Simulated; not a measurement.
# BP: stress in a strained cell

Aim: deform BP (zz strain of +2 %) and compute stress, forces and field gradients with LAPW, PAW and all-electron datasets made for the crystal.

Method: DFT PBE, scalar-relativistic.

## 1. The structure to begin with

The structure is cubic, space group F-43m (No. 216). The conventional cell has a = 4.538 Å, b = 4.538 Å, c = 4.538 Å, α = 90.00°, β = 90.00°, γ = 90.00°. B (site symmetry -43m) is surrounded by 4 P at 1.97 Å. P (site symmetry -43m) has 4 B at 1.97 Å as nearest neighbours.

Structure file:

```xyz
2
Lattice="0.0000 2.2690 2.2690 2.2690 0.0000 2.2690 2.2690 2.2690 0.0000" Properties=species:S:1:pos:R:3 pbc="T T T"
B     0.0000    0.0000    0.0000
P     3.4035    3.4035    3.4035
```

Atoms are numbered in the order of the input: B1, P2.

## 2. After the deformation

Space group F-43m before, I-4m2 after.

## 3. All-electron LAPW

Input file input.yaml:

```yaml
crystal:
  lattice:
    - [0.0, 2.269, 2.31438]
    - [2.269, 0.0, 2.31438]
    - [2.269, 2.269, 0.0]
  atoms:
    - { symbol: B, position: [0.0, 0.0, 0.0] }
    - { symbol: P, position: [0.75, 0.75, 0.75] }
kpoints:
  mp_grid: { grid: [15, 15, 15] }
  band_path:
    path:
      - [0.0, 0.0, 0.0]
      - [0.5, 0.0, 0.5]
      - [0.75, 0.25, 0.5]
      - [0.5, 0.5, 0.5]
      - [0.0, 0.0, 0.0]
      - [0.5, 0.5, 0.0]
      - [0.6298539023, 0.6298539023, 0.2597078047]
      - [0.3701460977, 0.3701460977, 0.7402921953]
      - [0.0, 0.0, 0.0]
    npoints: 5
scf:
  occupations: { method: fermi_dirac, width: 0.05 }
hamiltonian:
  xc: pbe
  pseudopotentials: { kind: all_electron, lapw: { basis_error: 0.001 } }
output:
  forces: true
  stress: true
  eigenvalues: true
```

Launch:

```sh
> dft run input.yaml --threads 1 --pin off --max-ram 3072MiB --backend cpu --events-out ev --progress --plain --runs-dir out
```

The program printed:

```text
LAPW: plane waves up to 8.514 Å⁻¹, error target 1.0e-3 eV per atom; small_component_spin mean_spin; B in spheres of 0.916 Å, 5 of its electrons in bands, Dirac shells []; P in spheres of 1.062 Å, 13 of its electrons in bands, Dirac shells []
Engine: dft
Pseudopotentials: kind: all_electron
Pseudopotential: B, LAPW, valence charge 5, Koelling and Harmon's equation, gaussian nucleus
Pseudopotential: P, LAPW, valence charge 13, Koelling and Harmon's equation, gaussian nucleus
Functional definition: PBE
  parameter kappa = 0.804
  parameter beta = 0.06672455060314922
  exchange = pbe_x(kappa = kappa, mu = beta*pi^2/3)
  correlation = pbe_c(beta = beta)
Crystal: 2 atoms, lattice volume = 23.831 Å³
Basis set: ecut = 276.1968386762967 eV, 259 PW (Γ), exchange–correlation at level 2
Bands: 13, of which v1, the nominal top of the filled ones, is band 9 counted from 1 (8 counted from 0)
Symmetry: 8 space group operations
Space group: I-4m2 (ITA 119), of the structure as read, at distance tolerance 2.9e-5 Å
k-points: 288 of 3375 (time reversal used)
Non-local potential: B, projectors of the file, none
Non-local potential: P, projectors of the file, none
Initial density: superposition of atomic densities (chi_scale 0.1, normalization cell, long waves kept (reshape's long-wave potential 0.00 eV rms))
Initial wavefunctions: plane waves of lowest kinetic energy (no species holds an atomic orbital)
Functional: x = pbe(κ = 0.804, μ = 0.2195149727645171), c = pbe(β = 0.06672455060314922)
iter 1 solved again at ethr=1.02e-2 eV; its pass at ethr=1.00e-1 eV (dr2=1.83e0 eV) is discarded
SCF iter   1: F=—  HF=-9986.647739 eV  |F-HF|=—  |Δ(HF+E_count)|=         —  Δρ=8.27e-2  dr2=1.83e0  ethr=1.02e-2  ⟨swp⟩=2.0  Hψ=27872  notcnv=0
preconditioner: auto → none  [insulator: Δε(μ)=1.759 eV  Ē_g=12.763 eV  σ=0.050 eV  W_gap=1.00  n_scr=8 (ndim 8)  ℏωp=21.5 eV  f_vac=0.000  D(μ)=0.00/eV (n_scr^D=0)  ε∞_Penn≈3.8]
iter 2 solved again at ethr=8.41e-4 eV; its pass at ethr=1.02e-2 eV (dr2=1.51e-1 eV) is discarded
SCF iter   2: F=—  HF=-9986.053786 eV  |F-HF|=—  |Δ(HF+E_count)|=   5.94e-1  Δρ=2.73e-2  dr2=1.51e-1  ethr=8.41e-4  ⟨swp⟩=2.0  Hψ=19629  notcnv=0
SCF iter   3: F=—  HF=-9986.017383 eV  |F-HF|=—  |Δ(HF+E_count)|=         —  Δρ=1.09e-2  dr2=2.09e-2  ethr=8.41e-4  ⟨swp⟩=2.0  Hψ=10356  notcnv=0
the basis was enlarged: its passes take 162.8 KiB over the memory plan, 1 of 1 planned eigensolver slots
SCF iter   4: F=—  HF=-9986.014681 eV  |F-HF|=—  |Δ(HF+E_count)|=   2.70e-3  Δρ=1.29e-3  dr2=1.73e-4  ethr=1.16e-4  ⟨swp⟩=2.3  Hψ=10494  notcnv=0
SCF iter   5: F=—  HF=-9986.014793 eV  |F-HF|=—  |Δ(HF+E_count)|=   1.12e-4  Δρ=1.47e-4  dr2=2.93e-6  ethr=9.61e-7  ⟨swp⟩=2.8  Hψ=9700  notcnv=0
SCF iter   6: F=-9986.014797 eV  HF=-9986.014797 eV  |F-HF|=8.38e-8  |Δ(HF+E_count)|=   3.52e-6  Δρ=1.61e-5  dr2=3.33e-8  ethr=1.63e-8  ⟨swp⟩=3.0  Hψ=10177  notcnv=0
SCF 1 converged in 6 iterations: F = -9986.014797 eV  dr2 = 3.33e-8
NSCF: frozen V_eff on 41 k-points
SCF converged after 6 iterations
Free energy (F): -9986.014797 eV
Harris-Foulkes:  -9986.014797 eV  (|F-HF|=8.38e-8)
Internal energy: -9986.014797 eV  (E = F + TS)
E sigma→0 (E₀):  -9986.014797 eV
Entropy (-TS):   -0.000000 eV (-0.000 meV/atom)
Fermi energy:    10.528269 eV
--- Per-component energies (eV) ---
  E_band       = -1268.819487
  E_kinetic    = 10014.778383
  E_xc         = -743.252927
  E_electrostatic = -19257.540253  (all electrons and nuclei)
  E_smearing   = -0.000000  (= −TS)
  E_closure    = 0.000000  (closes the sum)
  E_atoms      = -9973.111326  (free atoms, spherical and without spin; not in F)
  Σ components = -9986.014797   (vs F -9986.014797, Δ=0.00e0)
  Basis errors (estimates in eV, not in F): energy 6.2e-4 per atom: plane waves 5.9e-4 (3.6e-4 summed), levels above the bands 1.0e-78, relativity 7.3e-9, radial functions 2.6e-5, core shells 2.6e-13; eigenvalues (radial functions only) 2.9e-6; not estimated: angular momenta, meshes, grids; target (lapw.basis_error) 1.0e-3; muffin-tin radii B 0.916 Å, P 1.062 Å
--- Forces (eV/Å), atoms counted from 1 ---
  atom   1  B     -0.00000000    -0.00000000     0.00000000
  atom   2  P      0.00000000     0.00000000     0.00000000
  max |Σ_I F_I| component: 0.00e0 eV/Å
--- Stress (GPa, compression-positive) ---
       -0.298046       0.000000       0.000000
        0.000000      -0.298046       0.000000
        0.000000       0.000000      -5.654500
  P = ⅓ Tr σ = -2.0835 GPa (-20.835 kbar)
--- Band table (eV; the first three rows and the last of 288) ---
  k-point 0: bands = ["-163.1464", "-158.4580", "-108.9363", "-108.9363", "-108.9343", "-5.3678", "9.7828", "9.9795", "9.9795", "13.2574", "13.2574", "13.3681", "16.9864"]
  k-point 1: bands = ["-163.1464", "-158.4580", "-108.9363", "-108.9363", "-108.9343", "-5.2889", "9.2559", "9.7210", "9.8434", "13.4512", "13.4620", "13.6005", "17.2333"]
  k-point 2: bands = ["-163.1464", "-158.4580", "-108.9363", "-108.9363", "-108.9343", "-5.0534", "7.8911", "9.3743", "9.5256", "13.7638", "13.9098", "14.0101", "17.9074"]
  k-point 287: bands = ["-163.1464", "-158.4580", "-108.9363", "-108.9363", "-108.9344", "-0.7197", "1.3572", "5.6796", "6.0538", "11.5897", "12.1476", "21.5981", "21.6809"]
```

Wall time 23 s (1 thread of Intel Xeon Platinum 8488C (Sapphire Rapids), shared host); peak memory 0.45 GiB.

Result: pressure -2.08 GPa; gap 1.12 eV, indirect from Γ to Γ–X.

## 4. PAW with frozen cores

Input file input.yaml:

```yaml
crystal:
  lattice:
    - [0.0, 2.269, 2.31438]
    - [2.269, 0.0, 2.31438]
    - [2.269, 2.269, 0.0]
  atoms:
    - { symbol: B, position: [0.0, 0.0, 0.0] }
    - { symbol: P, position: [0.75, 0.75, 0.75] }
kpoints:
  mp_grid: { grid: [15, 15, 15] }
scf:
  occupations: { method: fermi_dirac, width: 0.05 }
hamiltonian:
  xc: pbe
  pseudopotentials: { kind: paw }
output:
  forces: true
  stress: true
  eigenvalues: true
  efg: { contact_densities: true }
```

Launch:

```sh
> dft run input.yaml --threads 1 --pin off --max-ram 3072MiB --backend cpu --events-out ev --progress --plain --runs-dir out
```

The program printed:

```text
Engine: dft
Pseudopotentials: kind: paw
Pseudopotential: B, paw, valence charge 3, recommended cutoff 420 eV (normal)
Pseudopotential: P, paw, valence charge 5, recommended cutoff 420 eV (normal)
Functional definition: PBE
  parameter kappa = 0.804
  parameter beta = 0.06672455060314922
  exchange = pbe_x(kappa = kappa, mu = beta*pi^2/3)
  correlation = pbe_c(beta = beta)
Crystal: 2 atoms, lattice volume = 23.831 Å³
Basis set: ecut = 420 eV, 475 PW (Γ), exchange–correlation on 48×48×48 points (8 copies of the dense FFT grid, shifted against one another)
Bands: 8, of which v1, the nominal top of the filled ones, is band 4 counted from 1 (3 counted from 0)
Symmetry: 8 space group operations
Space group: I-4m2 (ITA 119), of the structure as read, at distance tolerance 2.9e-5 Å
k-points: 288 of 3375 (time reversal used)
Non-local potential: B, projectors of the file, l = 0: 2, l = 1: 2, l = 2: 1
Non-local potential: P, projectors of the file, l = 0: 2, l = 1: 2, l = 2: 2
PAW form: soft (Blöchl's): semilocal exchange-correlation on the pseudo side does not see the compensation charge
PAW one-centre angular grid: B, 110 points (default); XC on 64 Gauss nodes
PAW one-centre angular grid: P, 110 points (default); XC on 64 Gauss nodes
Initial density: superposition of atomic densities (neutral atoms: chi_scale 0, normalization atom), corrected by the library's trained network
Initial wavefunctions: pseudopotential atomic-orbital guess
Functional: x = pbe(κ = 0.804, μ = 0.2195149727645171), c = pbe(β = 0.06672455060314922)
SCF iter   1: F=—  HF=-912.440024 eV  |F-HF|=—  |Δ(HF+E_count)|=         —  Δρ=1.56e-3  dr2=5.39e-4  ethr=1.77e-3  ⟨swp⟩=6.1  Hψ=21488  notcnv=0
preconditioner: auto → none  [insulator: Δε(μ)=1.119 eV  Ē_g=12.648 eV  σ=0.050 eV  W_gap=1.00  n_scr=0 (ndim 8)  ℏωp=21.5 eV  f_vac=0.000  D(μ)=0.00/eV (n_scr^D=0)  ε∞_Penn≈3.9]
SCF iter   2: F=—  HF=-912.440152 eV  |F-HF|=—  |Δ(HF+E_count)|=   1.28e-4  Δρ=8.86e-4  dr2=1.91e-4  ethr=6.74e-6  ⟨swp⟩=2.2  Hψ=5782  notcnv=0
SCF iter   3: F=—  HF=-912.440111 eV  |F-HF|=—  |Δ(HF+E_count)|=   4.09e-5  Δρ=4.05e-4  dr2=1.93e-5  ethr=2.39e-6  ⟨swp⟩=2.0  Hψ=3259  notcnv=0
SCF iter   4: F=—  HF=-912.440132 eV  |F-HF|=—  |Δ(HF+E_count)|=   2.13e-5  Δρ=1.40e-4  dr2=5.93e-6  ethr=2.41e-7  ⟨swp⟩=2.0  Hψ=3454  notcnv=0
SCF iter   5: F=—  HF=-912.440131 eV  |F-HF|=—  |Δ(HF+E_count)|=   1.47e-6  Δρ=4.47e-5  dr2=6.10e-7  ethr=7.42e-8  ⟨swp⟩=2.0  Hψ=3133  notcnv=0
SCF iter   6: F=-912.440130 eV  HF=-912.440130 eV  |F-HF|=3.63e-8  |Δ(HF+E_count)|=   1.58e-7  Δρ=1.28e-5  dr2=5.01e-8  ethr=1.25e-9  ⟨swp⟩=4.0  Hψ=13265  notcnv=0
SCF 1 converged in 6 iterations: F = -912.440130 eV  dr2 = 5.01e-8
SCF converged after 6 iterations
Free energy (F): -912.440130 eV
Harris-Foulkes:  -912.440130 eV  (|F-HF|=3.63e-8)
Internal energy: -912.440130 eV  (E = F + TS)
E sigma→0 (E₀):  -912.440130 eV
Entropy (-TS):   -0.000000 eV (-0.000 meV/atom)
Fermi energy:    9.609384 eV
--- Per-component energies (eV) ---
  E_band       = 20.654986
  E_kinetic    = 120.711376
  E_local      = -69.279348  (includes V_loc(G=0)·N_el)
  E_nonlocal   = 44.902810
  E_hartree    = 17.290742
  E_xc         = -94.525143
  E_vxc        = -100.096852  (∫ρ·V_xc dr)
  E_paw        = -647.912277  (= ΣΔE_a)
  E_vpaw       = -10.164791  (= ΣTr[D̂ρ^β])
  E_aug_tail   = 0.000000  (compensation charges beyond the density's cutoff)
  E_ewald      = -283.628291
  E_smearing   = -0.000000  (= −TS)
  E_closure    = 0.000000  (closes the sum)
  Σ components = -912.440130   (vs F -912.440130, Δ=0.00e0)
--- Forces (eV/Å), atoms counted from 1 ---
  atom   1  B     -0.00000000    -0.00000000    -0.00000000
  atom   2  P      0.00000000    -0.00000000     0.00000000
  max |Σ_I F_I| component: 2.50e-16 eV/Å
--- Stress (GPa, compression-positive) ---
       -0.262647       0.000000       0.000000
        0.000000      -0.262647       0.000000
        0.000000       0.000000      -5.614646
  P = ⅓ Tr σ = -2.0466 GPa (-20.466 kbar)
--- PAW observables at the nuclei: V_zz in 10²¹ V/m², potentials from the cell's mean, atoms counted from 1 ---
  atom   1  B  V_zz =    +0.020896   η = 0.0000   by run symmetry: allowed
            electrostatic potential = -325.691925 V   contact ρ = 486.103490 e/Å³
  atom   2  P  V_zz =    +0.104892   η = 0.0000   by run symmetry: allowed
            electrostatic potential = -1495.217013 V   contact ρ = 16016.075301 e/Å³
--- Band table (eV; the first three rows and the last of 288) ---
  k-point 0: bands = ["-6.2851", "8.8651", "9.0620", "9.0620", "12.3370", "12.3370", "12.4476", "16.0615"]
  k-point 1: bands = ["-6.2062", "8.3381", "8.8033", "8.9257", "12.5307", "12.5416", "12.6800", "16.3082"]
  k-point 2: bands = ["-5.9709", "6.9729", "8.4564", "8.6078", "12.8434", "12.9893", "13.0896", "16.9821"]
  k-point 287: bands = ["-1.6367", "0.4366", "4.7607", "5.1348", "10.6690", "11.2283", "20.6757", "20.7586"]
```

Wall time 5.2 s (1 thread of Intel Xeon Platinum 8488C (Sapphire Rapids), shared host); peak memory 0.44 GiB.

This run gives: pressure -2.05 GPa; gap on the k mesh 1.12 eV (an odd mesh misses the zone boundary); Vzz B1 0.02 (η = 0.00), P2 0.10 (η = 0.00) (10²¹ V/m²).

## 5. All-electron PAW on datasets made for the crystal

input.yaml: that of step 4 with these lines changed.

```diff
@@ -14,3 +14,3 @@
   xc: pbe
-  pseudopotentials: { kind: paw }
+  pseudopotentials: { kind: all_electron, datasets: crystal }
 output:
```

Launch:

```sh
> dft run input.yaml --threads 1 --pin off --max-ram 3072MiB --backend cpu --events-out ev --progress --plain --runs-dir out
```

The program printed, shortened:

```text
[...]
Pseudopotentials: kind: all_electron
Pseudopotential: B, paw, valence charge 3, recommended cutoff 280 eV (normal), Koelling and Harmon's equation, gaussian nucleus
Pseudopotential: P, paw, valence charge 13, recommended cutoff 280 eV (normal), Koelling and Harmon's equation, gaussian nucleus
Functional definition: PBE
[...]
Crystal: 2 atoms, lattice volume = 23.831 Å³
Basis set: ecut = 280 eV, 259 PW (Γ), exchange–correlation on 40×40×40 points (8 copies of the dense FFT grid, shifted against one another)
Bands: 8, of which v1, the nominal top of the filled ones, is band 4 counted from 1 (3 counted from 0)
Symmetry: 8 space group operations
Space group: I-4m2 (ITA 119), of the structure as read, at distance tolerance 2.9e-5 Å
k-points: 288 of 3375 (time reversal used)
[...]
--- Forces (eV/Å), atoms counted from 1 ---
  atom   1  B     -0.00000000     0.00000000    -0.00000000
  atom   2  P      0.00000000    -0.00000000    -0.00000000
[...]
--- Stress (GPa, compression-positive) ---
       -0.305069       0.000000       0.000000
       -0.000000      -0.305069       0.000000
        0.000000       0.000000      -5.661736
  P = ⅓ Tr σ = -2.0906 GPa (-20.906 kbar)
  It holds what live shells' own plane waves past their cutoff add
--- PAW observables at the nuclei: V_zz in 10²¹ V/m², potentials from the cell's mean, atoms counted from 1 ---
  atom   1  B  V_zz =    +0.018834   η = 0.0000   by run symmetry: allowed
            electrostatic potential = -325.741860 V   contact ρ = 486.122935 e/Å³
  atom   2  P  V_zz =    +0.099676   η = 0.0000   by run symmetry: allowed
            electrostatic potential = -1495.045626 V   contact ρ = 16029.012265 e/Å³
--- Band table (eV; the first three rows and the last of 288) ---
  k-point 0: bands = ["-5.3677", "9.7827", "9.9795", "9.9795", "13.2574", "13.2574"]
[...]
```

Run time: 14 s. Hardware: 1 thread of Intel Xeon Platinum 8488C (Sapphire Rapids), shared host; peak memory 0.58 GiB.

Read from it: pressure -2.09 GPa; gap on the k mesh 1.12 eV (an odd mesh misses the zone boundary); Vzz B1 0.02 (η = 0.00), P2 0.10 (η = 0.00) (10²¹ V/m²).

## 6. Stress and forces compared

Stress (GPa, compression positive):

| method | xx | yy | zz | yz | xz | xy |
| --- | --- | --- | --- | --- | --- | --- |
| LAPW | -0.30 | -0.30 | -5.65 | 0.00 | 0.00 | 0.00 |
| PAW | -0.26 | -0.26 | -5.61 | 0.00 | 0.00 | 0.00 |
| crystal datasets | -0.31 | -0.31 | -5.66 | 0.00 | 0.00 | 0.00 |

```
          method  pressure (GPa)  gap on the k mesh (eV)  Vzz B1 (10²¹ V/m²)  Vzz P2 (10²¹ V/m²)  SCF cycles, all passes
            LAPW           -2.08                    1.12                   –                   –                       6
             PAW           -2.05                    1.12                0.02                0.10                       6
crystal datasets           -2.09                    1.12                0.02                0.10                       8
```

## 7. Results

| quantity | value |
| --- | --- |
| pressure | LAPW -2.08, PAW -2.05, crystal datasets -2.09 GPa |
| largest shear or deviatoric stress (LAPW) | 3.57 GPa |

**Reading.** The largest part of the stress beyond the pressure is 3.57 GPa in size, in the zz component; the atoms are carried along and not relaxed. No run of the undeformed cell stands beside it, so the pressure holds what the given cell had before the change. PAW: stress within 0.04 GPa of LAPW. Crystal datasets: stress within 0.01 GPa of LAPW.
